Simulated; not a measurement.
# TaAl6Cl3: one candidate of a structure search, part 2 of 4

Where does this trial cell of TaAl6Cl3 go when cell and atoms are let free?

DFT PBE, scalar-relativistic, plane waves, PAW.

### 4 Coarse relaxation

The input, input.yaml:

```yaml
crystal:
  lattice:
    - [0.0, 4.5628923, 4.5628923]
    - [4.5628923, 0.0, 4.5628923]
    - [4.5628923, 4.5628923, 0.0]
  atoms:
    - { symbol: Ta, position: [0.0, 0.0, 0.0] }
    - { symbol: Al, position: [0.24295717, 0.24295717, 0.75704283] }
    - { symbol: Al, position: [0.24295717, 0.75704283, 0.75704283] }
    - { symbol: Al, position: [0.75704283, 0.75704283, 0.24295717] }
    - { symbol: Al, position: [0.24295717, 0.75704283, 0.24295717] }
    - { symbol: Al, position: [0.75704283, 0.24295717, 0.75704283] }
    - { symbol: Al, position: [0.75704283, 0.24295717, 0.24295717] }
    - { symbol: Cl, position: [0.25, 0.25, 0.25] }
    - { symbol: Cl, position: [0.75, 0.75, 0.75] }
    - { symbol: Cl, position: [0.5, 0.5, 0.5] }
basis:
  ecutwfc: 420
kpoints:
  mp_grid: { grid: [4, 4, 4] }
hamiltonian:
  xc: pbe
scf:
  occupations: { method: gaussian, width: 0.1 }
  lower_state_search: "off"
output:
  forces: true
  stress: true
  eigenvalues: true
relax:
  adjacent_minimum: "off"
  f_tol: 0.04
  max_steps: 70
  cell: { stress_tol: 0.4 }
```

Started as:

```sh
$ dft run input.yaml --threads 1 --pin off --max-ram 2048MiB --backend cpu --events-out ev --progress --plain --runs-dir out
```

Output:

```text
Warning: RAYON_NUM_THREADS=1 ignored (pool sized by the plan → 1); use --threads N
Engine: dft, aarch64-unknown-linux-gnu
Pseudopotentials: kind: paw
Pseudopotential: Ta, paw, valence charge 13, recommended cutoff 420 eV (normal), Ta.paw
Pseudopotential: Al, paw, valence charge 3, recommended cutoff 420 eV (normal), Al.paw
Pseudopotential: Cl, paw, valence charge 7, recommended cutoff 420 eV (normal), Cl.paw
Functional definition: PBE
  parameter kappa = 0.804
  parameter beta = 0.06672455060314922
  exchange = pbe_x(kappa = kappa, mu = beta*pi^2/3)
  correlation = pbe_c(beta = beta)
Crystal: 10 atoms, lattice volume = 189.999 Å³
Basis set: ecut = 420 eV, 3719 PW (Γ), exchange–correlation on 90×90×90 points (8 copies of the dense FFT grid, shifted against one another)
Bands: 36, of which v1, the nominal top of the filled ones, is band 26 counted from 1 (25 counted from 0)
Symmetry: 48 space group operations
Space group: Fm-3m (ITA 225), of the structure as read, at distance tolerance 5.7e-5 Å
k-points: 8 of 64
Non-local potential: Ta, projectors of the file, l = 0: 3, l = 1: 2, l = 2: 2, l = 3: 1
Non-local potential: Al, projectors of the file, l = 0: 2, l = 1: 2, l = 2: 1
Non-local potential: Cl, projectors of the file, l = 0: 2, l = 1: 2, l = 2: 2
PAW form: soft (Blöchl's): semilocal exchange-correlation on the pseudo side does not see the compensation charge
PAW one-centre angular grid: Ta, 590 points (default); XC on 64 Gauss nodes
PAW one-centre angular grid: Al, 110 points (default); XC on 64 Gauss nodes
PAW one-centre angular grid: Cl, 110 points (default); XC on 64 Gauss nodes
Initial density: superposition of atomic densities (neutral atoms: chi_scale 0, normalization atom), corrected by the library's trained network
Initial wavefunctions: pseudopotential atomic-orbital guess
Functional: x = pbe(κ = 0.804, μ = 0.2195149727645171), c = pbe(β = 0.06672455060314922)
SCF iter   1: F=—  HF=-16384.300523 eV  |F-HF|=—  |Δ(HF+E_count)|=         —  Δρ=1.54e-2  dr2=1.95e0  ethr=1.77e-3  ⟨swp⟩=7.2  Hψ=1373  notcnv=0
preconditioner: auto → Resta (q_TF=auto, 2.198 Å⁻¹)  ε∞=6.8  [insulator: Δε(μ)=0.181 eV  Ē_g=7.265 eV  σ=0.100 eV  W_gap=0.74  n_scr=26 (ndim 8)  ℏωp=17.5 eV  f_vac=0.000  D(μ)=6.43/eV (n_scr^D=58)  ε∞_Penn≈6.8]
SCF iter   2: F=—  HF=-16384.094322 eV  |F-HF|=—  |Δ(HF+E_count)|=   2.06e-1  Δρ=5.52e-3  dr2=2.18e-1  ethr=1.77e-3  ⟨swp⟩=2.4  Hψ=392  notcnv=0  defer=5
SCF iter   3: F=—  HF=-16384.069751 eV  |F-HF|=—  |Δ(HF+E_count)|=   2.46e-2  Δρ=1.37e-3  dr2=4.19e-3  ethr=4.20e-4  ⟨swp⟩=2.1  Hψ=332  notcnv=0  defer=14
SCF iter   4: F=—  HF=-16384.069642 eV  |F-HF|=—  |Δ(HF+E_count)|=   1.09e-4  Δρ=2.56e-4  dr2=1.60e-4  ethr=8.05e-6  ⟨swp⟩=2.2  Hψ=416  notcnv=0  defer=14
SCF iter   5: F=—  HF=-16384.069621 eV  |F-HF|=—  |Δ(HF+E_count)|=   2.14e-5  Δρ=8.05e-5  dr2=1.35e-5  ethr=3.08e-7  ⟨swp⟩=2.5  Hψ=439  notcnv=0  defer=14
SCF iter   6: F=—  HF=-16384.069783 eV  |F-HF|=—  |Δ(HF+E_count)|=   1.62e-4  Δρ=1.07e-5  dr2=1.74e-7  ethr=2.59e-8  ⟨swp⟩=2.8  Hψ=476  notcnv=0  defer=19
SCF iter   7: F=-16384.069783 eV  HF=-16384.069783 eV  |F-HF|=2.60e-9  |Δ(HF+E_count)|=   1.38e-7  Δρ=1.90e-6  dr2=8.99e-9  ethr=1.92e-10  ⟨swp⟩=9.6  Hψ=1249  notcnv=0
SCF 1 converged in 7 iterations: F = -16384.069783 eV  dr2 = 8.99e-9
relax step   1: F+E_penalty+E_count = -16384.06978314 eV  Δ(F+E_penalty+E_count) = +0.000e0 eV  max|allowed force component| = 1.099e0 eV/Å  Δτ_max = 0.0000 Å  P = +26.465 GPa  Ω = 189.999 Å³  (7 SCF iters, dr2 threshold 1.00e-7 eV, accepted)
Crystal: 10 atoms, lattice volume = 219.190 Å³
Basis set: ecut = 420 eV, 4279 PW (Γ), exchange–correlation on 90×90×90 points (8 copies of the dense FFT grid, shifted against one another)
Initial density: handed on by an earlier stage of this run
Initial wavefunctions: those handed on with the density
SCF iter   1: F=—  HF=-16390.574143 eV  |F-HF|=—  |Δ(HF+E_count)|=         —  Δρ=5.15e-2  dr2=3.14e1  ethr=3.10e-3  ⟨swp⟩=9.2  Hψ=1337  notcnv=0
preconditioner: auto → Kerker (q_TF=auto, 2.147 Å⁻¹)  [metal: Δε(μ)=0.070 eV  Ē_g=6.983 eV  σ=0.100 eV  W_gap=0.38  n_scr=26 (ndim 8)  ℏωp=16.3 eV  f_vac=0.000  D(μ)=5.47/eV (n_scr^D=26)]
SCF iter   2: F=—  HF=-16387.686944 eV  |F-HF|=—  |Δ(HF+E_count)|=    2.89e0  Δρ=1.37e-2  dr2=9.08e-1  ethr=3.10e-3  ⟨swp⟩=3.4  Hψ=730  notcnv=0  defer=16
preconditioner: auto → Resta (q_TF=auto, 2.147 Å⁻¹)  ε∞=6.8  [insulator: Δε(μ)=0.315 eV  Ē_g=6.776 eV  σ=0.100 eV  W_gap=0.71  n_scr=26 (ndim 8)  ℏωp=16.3 eV  f_vac=0.000  D(μ)=4.63/eV (n_scr^D=26)  ε∞_Penn≈6.8]
SCF iter   3: F=—  HF=-16387.541630 eV  |F-HF|=—  |Δ(HF+E_count)|=   1.45e-1  Δρ=4.74e-3  dr2=7.96e-2  ethr=1.75e-3  ⟨swp⟩=2.8  Hψ=418  notcnv=0  defer=16
SCF iter   4: F=—  HF=-16387.523960 eV  |F-HF|=—  |Δ(HF+E_count)|=   1.77e-2  Δρ=1.35e-3  dr2=1.80e-2  ethr=1.53e-4  ⟨swp⟩=2.1  Hψ=373  notcnv=0  defer=16
SCF iter   5: F=—  HF=-16387.521515 eV  |F-HF|=—  |Δ(HF+E_count)|=   2.44e-3  Δρ=2.71e-4  dr2=2.38e-4  ethr=3.46e-5  ⟨swp⟩=2.1  Hψ=316  notcnv=0  defer=16
SCF iter   6: F=—  HF=-16387.521592 eV  |F-HF|=—  |Δ(HF+E_count)|=   7.66e-5  Δρ=4.93e-5  dr2=1.23e-5  ethr=4.57e-7  ⟨swp⟩=2.1  Hψ=430  notcnv=0  defer=16
SCF iter   7: F=-16387.521593 eV  HF=-16387.521593 eV  |F-HF|=1.38e-7  |Δ(HF+E_count)|=   9.46e-7  Δρ=1.10e-5  dr2=2.87e-7  ethr=1.92e-9  ⟨swp⟩=12.1  Hψ=1356  notcnv=0
SCF 2 converged in 7 iterations: F = -16387.521593 eV  dr2 = 2.87e-7
relax step   2: F+E_penalty+E_count = -16387.52159300 eV  Δ(F+E_penalty+E_count) = -3.452e0 eV  max|allowed force component| = 1.955e-1 eV/Å  Δτ_max = 0.0141 Å  P = +12.500 GPa  Ω = 219.190 Å³  energy of the carried Pulay correction = -5.146e-3 eV  (7 SCF iters, dr2 threshold 1.00e-6 eV, accepted)
Crystal: 10 atoms, lattice volume = 251.206 Å³
Basis set: ecut = 420 eV, 4957 PW (Γ), exchange–correlation on 90×90×90 points (8 copies of the dense FFT grid, shifted against one another)
SCF iter   1: F=—  HF=-16390.501635 eV  |F-HF|=—  |Δ(HF+E_count)|=         —  Δρ=2.79e-2  dr2=1.10e1  ethr=3.10e-3  ⟨swp⟩=10.1  Hψ=1358  notcnv=0
preconditioner: auto → Resta (q_TF=auto, 2.098 Å⁻¹)  ε∞=8.1  [insulator: Δε(μ)=0.112 eV  Ē_g=5.432 eV  σ=0.100 eV  W_gap=0.57  n_scr=50 (ndim 8)  ℏωp=14.4 eV  f_vac=0.000  D(μ)=3.35/eV (n_scr^D=14)  ε∞_Penn≈8.1]
SCF iter   2: F=—  HF=-16389.399420 eV  |F-HF|=—  |Δ(HF+E_count)|=    1.10e0  Δρ=8.65e-3  dr2=9.50e-1  ethr=3.10e-3  ⟨swp⟩=3.0  Hψ=479  notcnv=0  defer=17
SCF iter   3: F=—  HF=-16389.277675 eV  |F-HF|=—  |Δ(HF+E_count)|=   1.22e-1  Δρ=2.87e-3  dr2=4.98e-2  ethr=1.83e-3  ⟨swp⟩=2.0  Hψ=336  notcnv=0  defer=17
SCF iter   4: F=—  HF=-16389.268940 eV  |F-HF|=—  |Δ(HF+E_count)|=   8.74e-3  Δρ=6.73e-4  dr2=2.57e-3  ethr=9.57e-5  ⟨swp⟩=2.4  Hψ=442  notcnv=0  defer=17
SCF iter   5: F=—  HF=-16389.268883 eV  |F-HF|=—  |Δ(HF+E_count)|=   5.73e-5  Δρ=1.27e-4  dr2=5.96e-5  ethr=4.94e-6  ⟨swp⟩=2.2  Hψ=383  notcnv=0  defer=17
SCF iter   6: F=—  HF=-16389.268830 eV  |F-HF|=—  |Δ(HF+E_count)|=   5.24e-5  Δρ=2.43e-5  dr2=3.07e-6  ethr=1.15e-7  ⟨swp⟩=2.2  Hψ=419  notcnv=0  defer=17
SCF iter   7: F=-16389.268831 eV  HF=-16389.268831 eV  |F-HF|=6.41e-9  |Δ(HF+E_count)|=   9.06e-7  Δρ=4.42e-6  dr2=6.89e-8  ethr=1.92e-9  ⟨swp⟩=11.0  Hψ=1310  notcnv=0
SCF 3 converged in 7 iterations: F = -16389.268831 eV  dr2 = 6.89e-8
relax step   3: F+E_penalty+E_count = -16389.26883117 eV  Δ(F+E_penalty+E_count) = -1.747e0 eV  max|allowed force component| = 1.815e-1 eV/Å  Δτ_max = 0.0447 Å  P = +5.023 GPa  Ω = 251.206 Å³  energy of the carried Pulay correction = -1.002e-2 eV  (7 SCF iters, dr2 threshold 1.00e-6 eV, accepted)
[... 11 lines left out ...]
relax step   4: F+E_penalty+E_count = -16389.81365959 eV  Δ(F+E_penalty+E_count) = -5.448e-1 eV  max|allowed force component| = 1.706e-2 eV/Å  Δτ_max = 0.0467 Å  P = +1.120 GPa  Ω = 279.840 Å³  energy of the carried Pulay correction = -1.382e-2 eV  (7 SCF iters, dr2 threshold 1.00e-6 eV, accepted)
[... 11 lines left out ...]
relax step   5: F+E_penalty+E_count = -16389.85049145 eV  Δ(F+E_penalty+E_count) = -3.683e-2 eV  max|allowed force component| = 9.308e-3 eV/Å  Δτ_max = 0.0121 Å  P = +0.203 GPa  Ω = 288.944 Å³  energy of the carried Pulay correction = -1.494e-2 eV  (6 SCF iters, dr2 threshold 1.00e-6 eV, accepted)
[... 12 lines left out ...]
relax step   6: F+E_penalty+E_count = -16389.93726381 eV  Δ(F+E_penalty+E_count) = -8.677e-2 eV  max|allowed force component| = 1.132e-2 eV/Å  Δτ_max = 0.0000 Å  P = +0.459 GPa  Ω = 288.944 Å³  stress off target by 4.59e-1 GPa  SCF on the basis re-selected at this cell (its energy is not comparable with the rows above)  (6 SCF iters)
[... 12 lines left out ...]
relax step   7: F+E_penalty+E_count = -16389.94479372 eV  Δ(F+E_penalty+E_count) = -7.530e-3 eV  max|allowed force component| = 9.844e-3 eV/Å  Δτ_max = 0.0085 Å  P = +0.031 GPa  Ω = 294.305 Å³  energy of the carried Pulay correction = -5.789e-4 eV  (6 SCF iters, dr2 threshold 5.27e-7 eV, accepted)
iter 1 solved again at ethr=1.47e-6 eV; its pass at ethr=3.10e-3 eV (dr2=7.62e-4 eV) is discarded
SCF iter   1: F=—  HF=-16389.945201 eV  |F-HF|=—  |Δ(HF+E_count)|=         —  Δρ=5.68e-5  dr2=2.66e-7  ethr=1.47e-6  ⟨swp⟩=3.0  Hψ=1962  notcnv=0
eigensolver tolerance schedule: the retry pair's looser diagonalisation over-reported the residual by 2870.59 of it (diagonalisation noise at an unbounded share of the residual, at the tolerance the schedule requests for it); recorded, not acted on — ethr = c·dr2/N_el stays at c = 1.0e-1
preconditioner: auto → Resta (q_TF=auto, 2.044 Å⁻¹)  ε∞=6.6  [insulator: Δε(μ)=0.198 eV  Ē_g=5.925 eV  σ=0.100 eV  W_gap=0.84  n_scr=50 (ndim 8)  ℏωp=14.0 eV  f_vac=0.000  D(μ)=0.65/eV (n_scr^D=0)  ε∞_Penn≈6.6]
SCF iter   2: F=—  HF=-16389.945353 eV  |F-HF|=—  |Δ(HF+E_count)|=   1.52e-4  Δρ=2.87e-5  dr2=7.65e-8  ethr=5.11e-10  ⟨swp⟩=2.5  Hψ=537  notcnv=0
iter 3 did not close the SCF: its close was put off for the readings that it lacked (scf_convergence_deferred on its scf_iter line)
SCF iter   3: F=-16389.945412 eV  HF=-16389.945412 eV  |F-HF|=9.42e-10  |Δ(HF+E_count)|=   5.93e-5  Δρ=7.02e-7  dr2=2.71e-9  ethr=1.47e-10  ⟨swp⟩=2.0  Hψ=440  notcnv=0
iter 4 did not close the SCF: its close was put off for the readings that it lacked (scf_convergence_deferred on its scf_iter line)
SCF iter   4: F=-16389.945412 eV  HF=-16389.945412 eV  |F-HF|=3.35e-9  |Δ(HF+E_count)|=   1.52e-9  Δρ=3.68e-7  dr2=4.93e-10  ethr=5.21e-12  ⟨swp⟩=2.0  Hψ=434  notcnv=0
iter 5 did not close the SCF: its close was put off for the readings that it lacked (scf_convergence_deferred on its scf_iter line)
SCF iter   5: F=-16389.945412 eV  HF=-16389.945412 eV  |F-HF|=2.18e-11  |Δ(HF+E_count)|=   3.41e-9  Δρ=1.01e-7  dr2=4.75e-11  ethr=1.00e-12  ⟨swp⟩=2.0  Hψ=461  notcnv=0
SCF iter   6: F=-16389.945412 eV  HF=-16389.945412 eV  |F-HF|=3.64e-12  |Δ(HF+E_count)|=  5.09e-11  Δρ=3.82e-8  dr2=6.23e-12  ethr=1.00e-12  ⟨swp⟩=2.6  Hψ=721  notcnv=0
SCF 8 converged in 6 iterations: F = -16389.945412 eV  dr2 = 6.23e-12
relax step   8: F+E_penalty+E_count = -16389.94541183 eV  Δ(F+E_penalty+E_count) = -6.181e-4 eV  max|allowed force component| = 9.725e-3 eV/Å  Δτ_max = 0.0000 Å  P = +0.032 GPa  Ω = 294.305 Å³  stress off target by 3.16e-2 GPa  SCF on the basis re-selected at this cell (its energy is not comparable with the rows above)  (6 SCF iters)
basis re-selected at this cell: Δ(F+E_penalty+E_count) = -6.181e-4 eV, ΔP = +0.001 GPa vs the last step (what re-selecting the basis moved, of the pressure what is left beyond the Pulay correction that the steps carried, after the strain that the cell walked since its last selection, with what the two solves' SCF thresholds leave and, on support functions, any second-order correction that the steps lacked; it is no measure of the basis error at this ecutwfc). This SCF's stress stands 3.16e-2 GPa from its target on what of the cell is left free (relax.cell.stress_tol is 4.00e-1 GPa) and its largest allowed force component is 9.73e-3 eV/Å (relax.f_tol is 4.00e-2 eV/Å): within both
SCF converged after 6 iterations
Free energy (F): -16389.945412 eV
Harris-Foulkes:  -16389.945412 eV  (|F-HF|=3.64e-12)
Internal energy: -16389.942147 eV  (E = F + TS)
E sigma→0 (E₀):  -16389.943779 eV
Entropy (-TS):   -0.003265 eV (-0.326 meV/atom)
Fermi energy:    3.506477 eV
--- Per-component energies (eV) ---
  E_band       = -364.228880
  E_kinetic    = 956.643426
  E_local      = -2519.156641  (includes V_loc(G=0)·N_el)
  E_nonlocal   = 173.040298
  E_hartree    = 935.925579
  E_xc         = -761.713918
  E_vxc        = -721.163639  (∫ρ·V_xc dr)
  E_paw        = -13177.570990  (= ΣΔE_a)
  E_vpaw       = -125.443837  (= ΣTr[D̂ρ^β])
  E_aug_tail   = 0.000426  (compensation charges beyond the density's cutoff)
  E_ewald      = -1997.110328
  E_smearing   = -0.003265  (= −TS)
  E_closure    = 0.000000  (closes the sum)
  Σ components = -16389.945412   (vs F -16389.945412, Δ=0.00e0)
--- Forces (eV/Å), atoms counted from 1 ---
  atom   1  Ta     0.00000000    -0.00000000     0.00000000
  atom   2  Al     0.00000000     0.00000000     0.00972539
  atom   3  Al    -0.00972539    -0.00000000     0.00000000
  atom   4  Al    -0.00000000    -0.00000000    -0.00972539
  atom   5  Al     0.00000000     0.00972539     0.00000000
  atom   6  Al    -0.00000000    -0.00972539    -0.00000000
  atom   7  Al     0.00972539     0.00000000    -0.00000000
  atom   8  Cl     0.00000000     0.00000000    -0.00000000
  atom   9  Cl    -0.00000000    -0.00000000     0.00000000
  atom  10  Cl     0.00000000    -0.00000000     0.00000000
  max |Σ_I F_I| component: 1.13e-17 eV/Å
--- Stress (GPa, compression-positive) ---
        0.031575       0.000000       0.000000
        0.000000       0.031575      -0.000000
        0.000000      -0.000000       0.031575
  P = ⅓ Tr σ = 0.0316 GPa (0.316 kbar)
--- Band table (eV; the first three rows and the last of 8) ---
  k-point 0: bands = ["-62.9154", "-29.6557", "-29.6557", "-29.6557", "-14.2737", "-10.4973", "-10.4651", "-3.3217", "-3.3217", "-3.3217", "-2.8719", "-0.0133", "-0.0133", "0.3335", "0.3335", "0.3335", "0.3559", "0.3559", "0.3559", "1.2174", "1.2174", "1.2174", "2.0860", "2.9848", "2.9848", "2.9848", "3.8425", "3.8425", "5.0343", "5.0343", "5.0343", "5.8439", "5.8439", "5.8439", "6.6227", "6.6227"]
  k-point 1: bands = ["-62.9154", "-29.6557", "-29.6557", "-29.6557", "-14.2734", "-10.4923", "-10.4694", "-3.5207", "-3.3298", "-3.3298", "-2.5416", "-0.4418", "-0.2234", "-0.2234", "0.2828", "0.2828", "0.7277", "0.7277", "0.9652", "1.0559", "1.2502", "1.2502", "2.6996", "2.9321", "2.9321", "3.1350", "4.0964", "4.0964", "4.3365", "4.9184", "4.9184", "5.3079", "5.3079", "5.7752", "6.8189", "6.8433"]
  k-point 2: bands = ["-62.9154", "-29.6557", "-29.6557", "-29.6557", "-14.2730", "-10.4810", "-10.4799", "-3.6486", "-3.3378", "-3.3378", "-2.1486", "-1.0866", "-0.3600", "-0.3600", "0.3230", "0.3230", "0.9505", "0.9505", "1.2086", "1.2825", "1.2825", "1.5371", "2.3076", "2.8617", "2.8617", "3.3988", "4.4483", "4.5802", "4.5802", "4.6607", "4.6607", "4.8917", "4.8917", "5.4951", "6.9827", "6.9827"]
  k-point 7: bands = ["-62.9154", "-29.6557", "-29.6557", "-29.6557", "-14.2729", "-10.4802", "-10.4802", "-3.5060", "-3.3735", "-3.3735", "-2.4950", "-1.1094", "-0.0099", "-0.0099", "-0.0089", "0.3383", "1.0296", "1.1100", "1.1644", "1.3111", "1.3111", "1.7707", "2.5423", "2.5423", "2.8014", "3.1670", "3.6738", "4.4678", "4.5994", "4.7138", "4.7138", "5.4145", "5.6795", "5.6795", "6.1034", "6.1034"]
--- Relaxed structure (6 steps of the walk, 6 accepted, 2 SCFs on fresh bases) ---
  F+E_penalty+E_count = -16389.94541183 eV   max|allowed force component| = 9.725e-3 eV/Å   (the final SCF, on the basis selected at the relaxed cell)
  cell:  # Å, volume = 294.3050 Å³
    - [-1.827964710957677e-33, 5.279456369840349, 5.279456369840349]
    - [5.279456369840349, -3.6861832634840704e-34, 5.279456369840349]
    - [5.279456369840349, 5.279456369840349, 1.6376844174478485e-33]
  atoms:
    - { symbol: Ta, position: [6.6531618179096965e-19, 4.752258441364057e-19, -4.752258441364066e-19] }
    - { symbol: Al, position: [0.23222231541569893, 0.23222231541569893, 0.7677776845843011] }
    - { symbol: Al, position: [0.2322223154156986, 0.7677776845843014, 0.7677776845843014] }
    - { symbol: Al, position: [0.7677776845843014, 0.7677776845843014, 0.2322223154156986] }
    - { symbol: Al, position: [0.23222231541569893, 0.7677776845843011, 0.23222231541569893] }
    - { symbol: Al, position: [0.7677776845843014, 0.2322223154156986, 0.7677776845843014] }
    - { symbol: Al, position: [0.7677776845843011, 0.23222231541569893, 0.23222231541569893] }
    - { symbol: Cl, position: [0.25, 0.25, 0.25] }
    - { symbol: Cl, position: [0.7500000000000001, 0.7500000000000001, 0.7500000000000001] }
    - { symbol: Cl, position: [0.5, 0.5, 0.5] }
```

Wall time 66 s (1 thread of Arm Neoverse N1, shared host); peak memory 0.5 GiB.

The steps of the relaxation:

| step | E - E(step 1) (eV/cell) | largest force component (eV/Å) | pressure (GPa) | volume (Å³) |
| --- | --- | --- | --- | --- |
| 1 | 0.0000 | 1.0992 | 26.47 | 190.00 |
| 2 | -3.4518 | 0.1955 | 12.50 | 219.19 |
| 3 | -5.1990 | 0.1815 | 5.02 | 251.21 |
| 4 | -5.7439 | 0.0171 | 1.12 | 279.84 |
| 5 | -5.7807 | 0.0093 | 0.20 | 288.94 |
| 6 | -5.8675 | 0.0113 | 0.46 | 288.94 |
| 7 | -5.8750 | 0.0098 | 0.03 | 294.30 |
| 8 | -5.8756 | 0.0097 | 0.03 | 294.30 |

Step 1 is the start. Steps 6, 8 each repeat the geometry before them on a plane-wave basis chosen anew, so the energy can jump there without any move.

Lengths and angles in the start's conventional setting:

|  | before | after | change |
| --- | --- | --- | --- |
| a (Å) | 9.126 | 10.559 | +15.7 % |
| b (Å) | 9.126 | 10.559 | +15.7 % |
| c (Å) | 9.126 | 10.559 | +15.7 % |
| volume (Å³/atom) | 19.00 | 29.43 | +54.9 % |
| shortest distance (Å) | 2.217 | 2.452 | +10.6 % |
| space group (0.01 Å) | Fm-3m | Fm-3m | same |

The run keeps the 48 symmetry operations of the start, so it could not have lowered the symmetry.

(Part 2 of 4 ends here.)
